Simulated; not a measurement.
**CuTe: bonding charge in real space**

Aim: see in CuTe how the density differs from that of free atoms, which states sit where, how the functional moves the density, where an added electron goes, how compression changes the bonding charge and how the density follows a moved atom. The geometry is as listed and is not relaxed.

Method: DFT PBE, scalar-relativistic, plane waves, PAW.

**1. Starting point**

It takes space group Immm (No. 71, orthorhombic). The conventional cell has a = 3.897 Å, b = 4.030 Å, c = 5.282 Å, α = 90.00°, β = 90.00°, γ = 90.00°. Around Cu (site symmetry mmm) lie 6 Te at 2.64 to 2.80 Å. Te (site symmetry mmm) has 6 Cu at 2.64 to 2.80 Å as nearest neighbours.

As a file:

```xyz
2
Lattice="-1.9484 2.0150 2.6412 1.9484 -2.0150 2.6412 1.9484 2.0150 -2.6412" Properties=species:S:1:pos:R:3 pbc="T T T"
Cu    1.9484    0.0000    0.0000
Te    0.0000    2.0150    0.0000
```

The structure comes from the Materials Project (structure only).

**2. Self-consistent density**

File input.yaml:

```yaml
crystal:
  lattice:
    - [-1.94838, 2.014965, 2.641155]
    - [1.94838, -2.014965, 2.641155]
    - [1.94838, 2.014965, -2.641155]
  atoms:
    - { symbol: Cu, position: [0.0, 0.5, 0.5] }
    - { symbol: Te, position: [0.5, 0.0, 0.5] }
basis:
  ecutwfc: 500
  fft_grid_basis: typed
kpoints:
  mp_grid: { grid: [10, 10, 10] }
hamiltonian:
  xc: pbe
scf:
  occupations: { method: gaussian, width: 0.05 }
output:
  forces: true
  stress: true
  eigenvalues: true
  bader: true
  write_density: true
  volumetric_format: npy
  elf: true
```

Run with:

```console
> dft run input.yaml --threads 1 --pin off --max-ram 2560MiB --backend cpu --events-out ev --progress --plain --runs-dir out
```

What it wrote, shortened:

```text
Warning: RAYON_NUM_THREADS=1 ignored (pool sized by the plan → 1); use --threads N
[...]
Pseudopotentials: kind: paw
Pseudopotential: Cu, paw, valence charge 19, recommended cutoff 420 eV (normal), Cu.paw
Pseudopotential: Te, paw, valence charge 16, recommended cutoff 420 eV (normal), Te.paw
Functional definition: PBE
[...]
Crystal: 2 atoms, lattice volume = 41.476 Å³
Basis set: ecut = 500 eV, 1029 PW (Γ), exchange–correlation on 60×60×60 points (8 copies of the dense FFT grid, shifted against one another)
Bands: 22, of which v1, the nominal top of the filled ones, is band 18 counted from 1 (17 counted from 0)
Symmetry: 8 space group operations
Space group: Immm (ITA 71), of the structure as read, at distance tolerance 3.5e-5 Å
k-points: 171 of 1000
[...]
SCF iter   1: F=—  HF=-13605.036104 eV  |F-HF|=—  |Δ(HF+E_count)|=         —  Δρ=1.70e-3  dr2=9.19e-4  ethr=1.77e-3  ⟨swp⟩=5.2  Hψ=16572  notcnv=0
[...]
SCF iter   7: F=-13605.035524 eV  HF=-13605.035524 eV  |F-HF|=1.69e-8  |Δ(HF+E_count)|=   4.52e-9  Δρ=1.22e-5  dr2=3.21e-8  ethr=2.86e-10  ⟨swp⟩=6.9  Hψ=16596  notcnv=0
[...]
SCF converged after 7 iterations
Free energy (F): -13605.035524 eV
[...]
E sigma→0 (E₀):  -13605.034695 eV
Entropy (-TS):   -0.001658 eV (-0.829 meV/atom)
Fermi energy:    12.369721 eV
[...]
--- Forces (eV/Å), atoms counted from 1 ---
  atom   1  Cu    -0.00000000     0.00000000    -0.00000000
  atom   2  Te     0.00000000     0.00000000     0.00000000
[...]
--- Stress (GPa, compression-positive) ---
       -1.328634      -0.000000      -0.000000
       -0.000000      -2.237831       0.000000
       -0.000000       0.000000       5.153549
  P = ⅓ Tr σ = 0.5290 GPa (5.290 kbar)
--- Band table (eV; the first three rows and the last of 171) ---
  k-point 0: bands = ["-100.2441", "-57.6770", "-57.6119", "-57.5994", "-24.6740", "-24.6689", "-24.6689", "-24.6633", "-24.6630", "-0.7740", "9.3728", "9.3739", "9.4219", "9.4604", "9.5473", "12.0582", "12.3146", "12.6488", "15.4901", "19.9950", "20.5010", "20.5606"]
[...]
--- Bader charges: 2 sites ---
  site symbol  charge [e]  shift [e]
     0     Cu      0.1851     0.0030
     1     Te     -0.1851     0.0030
  estimated error of the sums over rays = 4.2e-4 e
```

It took 22 s on 1 thread of Arm Neoverse V2, shared host; peak memory 0.43 GiB.

**3. The fields of the base run**

Axes a, b and c in the maps are those of this run's conventional cell (a, b, c = 3.897, 4.030, 5.282 Å).

Density in a lattice plane of the grid's cell (edges 3.90 and 5.28 Å, at 0.000 of the third edge), which holds Cu and Te.

Ten even steps from '0' (0.04 e/Å³) to '9' (69.62 e/Å³):
```
000000013531000000
000000000000000000
000000000000000000
000000000000000000
000000000000000000
000000000000000000
000000000000000000
000000000000000000
000000001110000000
000000012221000000
000000001110000000
000000000000000000
000000000000000000
000000000000000000
000000000000000000
000000000000000000
000000000000000000
000000000000000000
000000013531000000
000000026962000000
```
Columns run along the first of these edges and rows up along the second, over one cell in 18 and 20 even steps from the bottom left corner. Atoms in the plane (fractional): Cu at (0.50, 0.00), Te at (0.50, 0.50).

ELF in the same plane.

Ten even steps from '0' (0.03) to '9' (0.95):
```
011111236763211111
001111122322111110
000111111111111100
000011221112211000
000123445554432100
000235555555553200
001355544444555310
012455431113455421
113554310001345531
113554200000245531
113554310001345531
012455431113455421
001355544444555310
000235555555553200
000123445554432100
000011221112211000
000111111111111100
001111122322111110
011111236763211111
111111248984211111
```
Columns run along the first of these edges and rows up along the second, over one cell in 18 and 20 even steps from the bottom left corner. Atoms in the plane (fractional): Cu at (0.50, 0.00), Te at (0.50, 0.50).

Both are smooth fields of the valence electrons: close to the nuclei they are not physical.

The highest ELF values outside the cores: 0.61 on the Te–Cu line, 1.2 Å from Te; 0.59 beside Te, off the lines to its neighbours, 1.2 Å from Te.

The reference for the deformation density is the superposition of neutral spherical atoms (taken from a run stopped after its first cycle, not shown).

Deformation density: the crystal less neutral atoms. These are valence pseudo-densities (PAW): inside the atomic spheres they are not the true ones.

Deformation density in a lattice plane of the grid's cell (edges 3.85 and 3.85 Å, at 0.500 of the third edge), which holds Cu and Te.

Ten even steps from '0' (-0.61 e/Å³) to '9' (0.06 e/Å³):
```
999999988899999888899999
999999999999999999999999
999999999998888999999999
999999999998888999999999
999999999998889999999999
888999999999999999999988
877889999999999999998888
666788999999999999988776
235788999999999999988764
025788999999999999988752
246788999999999999988753
667788999999999999988766
888889999999999999998877
888999999999999999999988
999999999998889999999999
999999999988889999999999
999999999988889999999999
999999999999999999999999
999999888899999888999999
999999888899999888899999
```
Columns run along the first of these edges and rows up along the second, over one cell in 24 and 20 even steps from the bottom left corner. Atoms in the plane (fractional): Cu at (0.00, 0.50), Te at (0.50, 0.00).

> Where does charge go when the atoms form this crystal?

Cu–Te (2.64 Å): Δρ is +0.06 e/Å³ at the midpoint.
Cu–Te (2.80 Å): Δρ is +0.05 e/Å³ at the midpoint.
The rearranged charge, half the integral of |Δρ|, is about 0.15 e an atom.
Bader charges: Cu +0.18 and Te −0.18 e.

> Metal or insulator at this level?

It is metallic at this level of theory.

**4. Energy-resolved densities and projections**

The windows are set from the levels of the base run, in eV from its Fermi level.

input.yaml: that of step 2 with these lines changed.

```diff
@@ -17,9 +17,27 @@
   occupations: { method: gaussian, width: 0.05 }
+  n_extra_bands: 6
 output:
   forces: true
-  stress: true
+  stress: false
   eigenvalues: true
-  bader: true
-  write_density: true
+  bader: false
+  write_density: false
   volumetric_format: npy
-  elf: true
+  band_densities:
+    - { e_range: [-0.25, 0.25] }
+    - { e_range: [-1.2, 0.0] }
+    - { e_range: [0.0, 1.2] }
+    - { e_range: [-6.64, -4.41] }
+    - { e_range: [-4.41, -2.21] }
+    - { e_range: [-13.17, -10.76] }
+  dos:
+    e_range: [-30, 8]
+    de: 0.02
+    method: { smearing: { sigma: 0.03, scheme: gaussian } }
+    projected: { site_lists: { Cu: [Cu], Te: [Te] } }
+checkpoint:
+  read: start.run
+  write: ck
+  compress: false
+  write_wavefunctions: false
+  write_every: 100000
```

Run with:

```console
> dft run input.yaml --threads 1 --pin off --max-ram 2560MiB --backend cpu --events-out ev --progress --plain --runs-dir out
```

What it wrote, shortened:

```text
Warning: RAYON_NUM_THREADS=1 ignored (pool sized by the plan → 1); use --threads N
scf.n_extra_bands = 6 over 18 filled bands (N_el = 35.0): the run solves 24 bands
[...]
[... 4 set-up lines as earlier in the session ...]
[...]
Crystal: 2 atoms, lattice volume = 41.476 Å³
Basis set: ecut = 500 eV, 1029 PW (Γ), exchange–correlation on 60×60×60 points (8 copies of the dense FFT grid, shifted against one another)
Bands: 24, of which v1, the nominal top of the filled ones, is band 18 counted from 1 (17 counted from 0)
[... 2 set-up lines as earlier in the session ...]
k-points: 171 of 1000
[...]
SCF converged after 2 iterations
Free energy (F): -13605.035524 eV
[...]
E sigma→0 (E₀):  -13605.034695 eV
Entropy (-TS):   -0.001658 eV (-0.829 meV/atom)
Fermi energy:    12.369757 eV
[...]
--- Forces (eV/Å), atoms counted from 1 ---
  atom   1  Cu     0.00000000     0.00000000    -0.00000000
  atom   2  Te     0.00000000     0.00000000     0.00000000
[...]
--- Band table (eV; the first three rows and the last of 171) ---
[... band rows left out ...]
[...]
--- Band densities, each state counted as filled ---
  window                                       electrons  max residual (eV)  cut levels
  e_range: [-0.25, 0.25]                        0.490000             4.3e-4           0
  e_range: [-1.2, 0]                            1.426000             2.5e-6           0
  e_range: [0, 1.2]                             1.102000             4.4e-4           0
  e_range: [-6.64, -4.41]                       1.866000             2.4e-6           0
  e_range: [-4.41, -2.21]                      10.080000             2.4e-6           0
  e_range: [-13.17, -10.76]                     2.000000             2.3e-6           0
```

Wall time 8.5 s (1 thread of Arm Neoverse V2, shared host); peak memory 0.44 GiB.

```tsv
window (eV from the Fermi level)	what it holds	electrons a cell	main Löwdin character
−13.2 to −10.8 eV	a separate group of bands	2.00	Te 5s (85 %) and Cu 4s (10 %)
−6.6 to −4.4 eV	the lower third of the occupied valence band	1.87	Te 5p (70 %), Cu 3d (15 %) and Cu 4s (15 %)
−4.4 to −2.2 eV	the middle third of the occupied valence band	10.08	Cu 3d (80 %) and Te 5p (15 %)
−1.2 to 0.0 eV	the filled states just under the Fermi level	1.43	Te 5p (70 %) and Cu 3d (25 %)
−0.25 to +0.25 eV	the states at the Fermi level	0.49	Te 5p (75 %) and Cu 3d (20 %)
0.0 to +1.2 eV	the empty states just over the Fermi level	1.10	Te 5p (70 %), Cu 3d (20 %) and Cu 4s (10 %)
```

Density of the states at the Fermi level, scaled to one electron a cell, in a lattice plane of the grid's cell (edges 3.85 and 3.85 Å, at 0.500 of the third edge), which holds Cu and Te.

Ten even steps from '0' (0.01 1/Å³) to '9' (1.07 1/Å³):
```
000000000000000000000000
000000000000000000000000
000000000000000000000000
000000000000000000000000
000000000000000000000000
000000000000000000000000
000000000000000000000000
221000000000000000000012
652100000000000000000125
973100000000000000000137
652100000000000000000125
221000000000000000000012
000000000000000000000000
000000000000000000000000
000000000000000000000000
000000000000000000000000
000000000000000000000000
000000000000000000000000
000000000000000000000000
000000000000000000000000
```
Columns run along the first of these edges and rows up along the second, over one cell in 24 and 20 even steps from the bottom left corner. Atoms in the plane (fractional): Cu at (0.00, 0.50), Te at (0.50, 0.00).

Projected on a minimal set of atomic orbitals (Löwdin), they are Te 5p (75 %) and Cu 3d (20 %). In space (atomic cells sized by Bader volumes) the density divides as Te about 65 % and Cu about 35 %. 

**5. The same cell with r2SCAN**

input.yaml: that of step 2 with these lines changed.

```diff
@@ -14,3 +14,3 @@
 hamiltonian:
-  xc: pbe
+  xc: r2scan
 scf:
@@ -24,2 +24 @@
   volumetric_format: npy
-  elf: true
```

Run with:

```console
> dft run input.yaml --threads 1 --pin off --max-ram 2560MiB --backend cpu --events-out ev --progress --plain --runs-dir out
```

What it wrote, shortened:

```text
Warning: RAYON_NUM_THREADS=1 ignored (pool sized by the plan → 1); use --threads N
[...]
[... 1 set-up line as earlier in the session ...]
Pseudopotential: Cu, paw, valence charge 19, recommended cutoff 500 eV (meta_gga), Cu.paw
Pseudopotential: Te, paw, valence charge 16, recommended cutoff 500 eV (meta_gga), Te.paw
Functional definition: r2SCAN
[...]
Crystal: 2 atoms, lattice volume = 41.476 Å³
Basis set: ecut = 500 eV, 1029 PW (Γ), exchange–correlation on 120×120×120 points (64 copies of the dense FFT grid, shifted against one another)
Bands: 22, of which v1, the nominal top of the filled ones, is band 18 counted from 1 (17 counted from 0)
[... 2 set-up lines as earlier in the session ...]
k-points: 171 of 1000
[...]
SCF iter   1: F=—  HF=-13626.000146 eV  |F-HF|=—  |Δ(HF+E_count)|=         —  Δρ=2.74e-2  dr2=1.87e-1  dr2_τ=1.35e-3  ethr=1.77e-3  ⟨swp⟩=5.0  Hψ=16405  notcnv=0
[...]
SCF iter   9: F=-13625.987862 eV  HF=-13625.987862 eV  |F-HF|=4.20e-9  |Δ(HF+E_count)|=   6.29e-8  Δρ=5.08e-6  dr2=1.46e-8  dr2_τ=1.40e-10  ethr=2.86e-10  ⟨swp⟩=6.2  Hψ=14941  notcnv=0
[...]
SCF converged after 9 iterations
Free energy (F): -13625.987862 eV
[...]
E sigma→0 (E₀):  -13625.987174 eV
Entropy (-TS):   -0.001375 eV (-0.688 meV/atom)
Fermi energy:    12.216424 eV
[...]
--- Forces (eV/Å), atoms counted from 1 ---
  atom   1  Cu     0.00000000     0.00000000    -0.00000000
  atom   2  Te     0.00000000     0.00000000     0.00000000
[...]
--- Stress (GPa, compression-positive) ---
       -2.417561      -0.000000      -0.000000
       -0.000000      -3.514023       0.000000
       -0.000000       0.000000       3.759212
  P = ⅓ Tr σ = -0.7241 GPa (-7.241 kbar)
--- Band table (eV; the first three rows and the last of 171) ---
[... band rows left out ...]
[...]
--- Bader charges: 2 sites ---
  site symbol  charge [e]  shift [e]
     0     Cu      0.2802     0.0034
     1     Te     -0.2802     0.0034
  estimated error of the sums over rays = 4.6e-4 e
```

Run time: 30 s. Hardware: 1 thread of Arm Neoverse V2, shared host; peak memory 0.54 GiB.

Density with r2SCAN less that of the base run, valid outside the PAW spheres.

The difference in a lattice plane of the grid's cell (edges 3.85 and 3.85 Å, at 0.500 of the third edge), which holds Cu and Te.

Values in 10⁻³ e/Å³, 12 rows by 12 columns:
```
 -3.55  -0.32   3.76   3.17  -4.42  -1.37   6.43  -1.81  -3.05   4.66   4.28  -0.48
 -5.23  -2.68   2.46   5.32   2.39  -4.42  -6.29  -3.05   4.54   6.65   2.80  -2.69
 -7.50  -6.38  -1.49   3.26   5.32   3.17   1.56   4.66   6.65   3.83  -1.57  -6.45
  6.44  -2.37  -5.64  -1.49   2.46   3.76   4.18   4.28   2.80  -1.57  -5.93  -2.76
 73.77  22.96  -2.37  -6.38  -2.68  -0.32   0.60  -0.48  -2.69  -6.45  -2.76  23.01
190.43  73.77   6.44  -7.50  -5.23  -3.55  -2.63  -3.55  -5.23  -7.50   6.44  73.77
 73.77  23.01  -2.76  -6.45  -2.69  -0.48   0.60  -0.32  -2.68  -6.38  -2.37  22.96
  6.44  -2.76  -5.93  -1.57   2.80   4.28   4.18   3.76   2.46  -1.49  -5.64  -2.37
 -7.50  -6.45  -1.57   3.83   6.65   4.66   1.56   3.17   5.32   3.26  -1.49  -6.38
 -5.23  -2.69   2.80   6.65   4.54  -3.05  -6.29  -4.42   2.39   5.32   2.46  -2.68
 -3.55  -0.48   4.28   4.66  -3.05  -1.81   6.43  -1.37  -4.42   3.17   3.76  -0.32
 -2.63   0.60   4.18   1.56  -6.29   6.43  20.52   6.43  -6.29   1.56   4.18   0.60
```
Columns run along the first of these edges and rows up along the second, over one cell in 12 and 12 even steps from the bottom left corner. Atoms in the plane (fractional): Cu at (0.00, 0.50), Te at (0.50, 0.00).

> What differs between the two levels of theory?

r2SCAN has more density 1.2 Å from a Te nucleus (up to 0.007 e/Å³) and less 1.0 Å from a Cu nucleus (by 0.009 e/Å³).
Bader charges are Cu +0.18 and Te −0.18 e with PBE and Cu +0.28 and Te −0.28 e with r2SCAN.

**6. Adding 0.5 electron a cell**

A uniform background keeps the cell neutral, and the atoms stay fixed.

input.yaml: that of step 2 with these lines changed.

```diff
@@ -8,2 +8,3 @@
     - { symbol: Te, position: [0.5, 0.0, 0.5] }
+total_charge: -0.5
 basis:
@@ -24,2 +25 @@
   volumetric_format: npy
-  elf: true
```

Run with:

```console
> dft run input.yaml --threads 1 --pin off --max-ram 2560MiB --backend cpu --events-out ev --progress --plain --runs-dir out
```

What it wrote, shortened:

```text
Warning: RAYON_NUM_THREADS=1 ignored (pool sized by the plan → 1); use --threads N
[...]
[... 4 set-up lines as earlier in the session ...]
[...]
Crystal: 2 atoms, lattice volume = 41.476 Å³
Basis set: ecut = 500 eV, 1029 PW (Γ), exchange–correlation on 60×60×60 points (8 copies of the dense FFT grid, shifted against one another)
Bands: 22, of which v1, the nominal top of the filled ones, is band 18 counted from 1 (17 counted from 0)
[... 2 set-up lines as earlier in the session ...]
k-points: 171 of 1000
[...]
SCF iter   1: F=—  HF=-13601.047062 eV  |F-HF|=—  |Δ(HF+E_count)|=         —  Δρ=2.49e-1  dr2=1.74e1  ethr=1.77e-3  ⟨swp⟩=5.6  Hψ=17198  notcnv=0
[...]
SCF iter   9: F=-13598.736043 eV  HF=-13598.736043 eV  |F-HF|=1.14e-8  |Δ(HF+E_count)|=   3.93e-7  Δρ=1.18e-5  dr2=4.76e-8  ethr=2.82e-10  ⟨swp⟩=4.8  Hψ=18791  notcnv=0
[...]
SCF converged after 9 iterations
Free energy (F): -13598.736043 eV
[...]
E sigma→0 (E₀):  -13598.734796 eV
Entropy (-TS):   -0.002494 eV (-1.247 meV/atom)
Fermi energy:    12.822455 eV
[...]
--- Forces (eV/Å), atoms counted from 1 ---
  atom   1  Cu     0.00000000     0.00000000    -0.00000000
  atom   2  Te     0.00000000     0.00000000     0.00000000
[...]
--- Stress (GPa, compression-positive) ---
        1.529069      -0.000000      -0.000000
       -0.000000       0.057343       0.000000
       -0.000000       0.000000       6.689153
  P = ⅓ Tr σ = 2.7585 GPa (27.585 kbar)
--- Band table (eV; the first three rows and the last of 171) ---
[... band rows left out ...]
[...]
--- Bader charges: 2 sites ---
  site symbol  charge [e]  shift [e]
     0     Cu      0.0473     0.0032
     1     Te     -0.5473     0.0032
  estimated error of the sums over rays = 4.8e-4 e
```

Run time: 22 s. Hardware: 1 thread of Arm Neoverse V2, shared host; peak memory 0.43 GiB.

Change of density for each electron added.

Density after less before, for each carrier, in a lattice plane of the grid's cell (edges 3.85 and 3.85 Å, at 0.500 of the third edge), which holds Cu and Te.

Values in 10⁻³ per Å³, 12 rows by 12 columns:
```
 13.78  18.13  29.49  38.58  24.60   8.06   8.87  12.07  35.29  44.99  30.19  17.51
 17.02  19.48  25.92  33.76  33  24.60  24.05  35.29  46.75  39.88  26.03  18.50
 21.48  21.96  22.57  27.32  33.76  38.58  42.65  44.99  39.88  29.50  22.67  22.63
 20.92  37.09  28.98  22.57  25.92  29.49  31.47  30.19  26.03  22.67  30.49  46.21
105.18  84.15  37.09  21.96  19.48  18.13  17.52  17.51  18.50  22.63  46.21 101.31
297.12 105.18  20.92  21.48  17.02  13.78  12.68  13.78  17.02  21.48  20.92 105.18
105.18 101.31  46.21  22.63  18.50  17.51  17.52  18.13  19.48  21.96  37.09  84.15
 20.92  46.21  30.49  22.67  26.03  30.19  31.47  29.49  25.92  22.57  28.98  37.09
 21.48  22.63  22.67  29.50  39.88  44.99  42.65  38.58  33.76  27.32  22.57  21.96
 17.02  18.50  26.03  39.88  46.75  35.29  24.05  24.60  33  33.76  25.92  19.48
 13.78  17.51  30.19  44.99  35.29  12.07   8.87   8.06  24.60  38.58  29.49  18.13
 12.68  17.52  31.47  42.65  24.05   8.87  14.38   8.87  24.05  42.65  31.47  17.52
```
Columns run along the first of these edges and rows up along the second, over one cell in 12 and 12 even steps from the bottom left corner. Atoms in the plane (fractional): Cu at (0.00, 0.50), Te at (0.50, 0.00).

> On which atoms does the carrier sit?

- In space (atomic cells sized by Bader volumes, not orbital character) the change of density that the added electron brings, screening included, divides as Te about 70 % and Cu about 30 %; this need not match the band edge's orbital character.
- Outside the cores it is densest at the edge of the Te core regions.
- There is almost no counter-flow of charge.

(Part 1 of 2 ends here.)
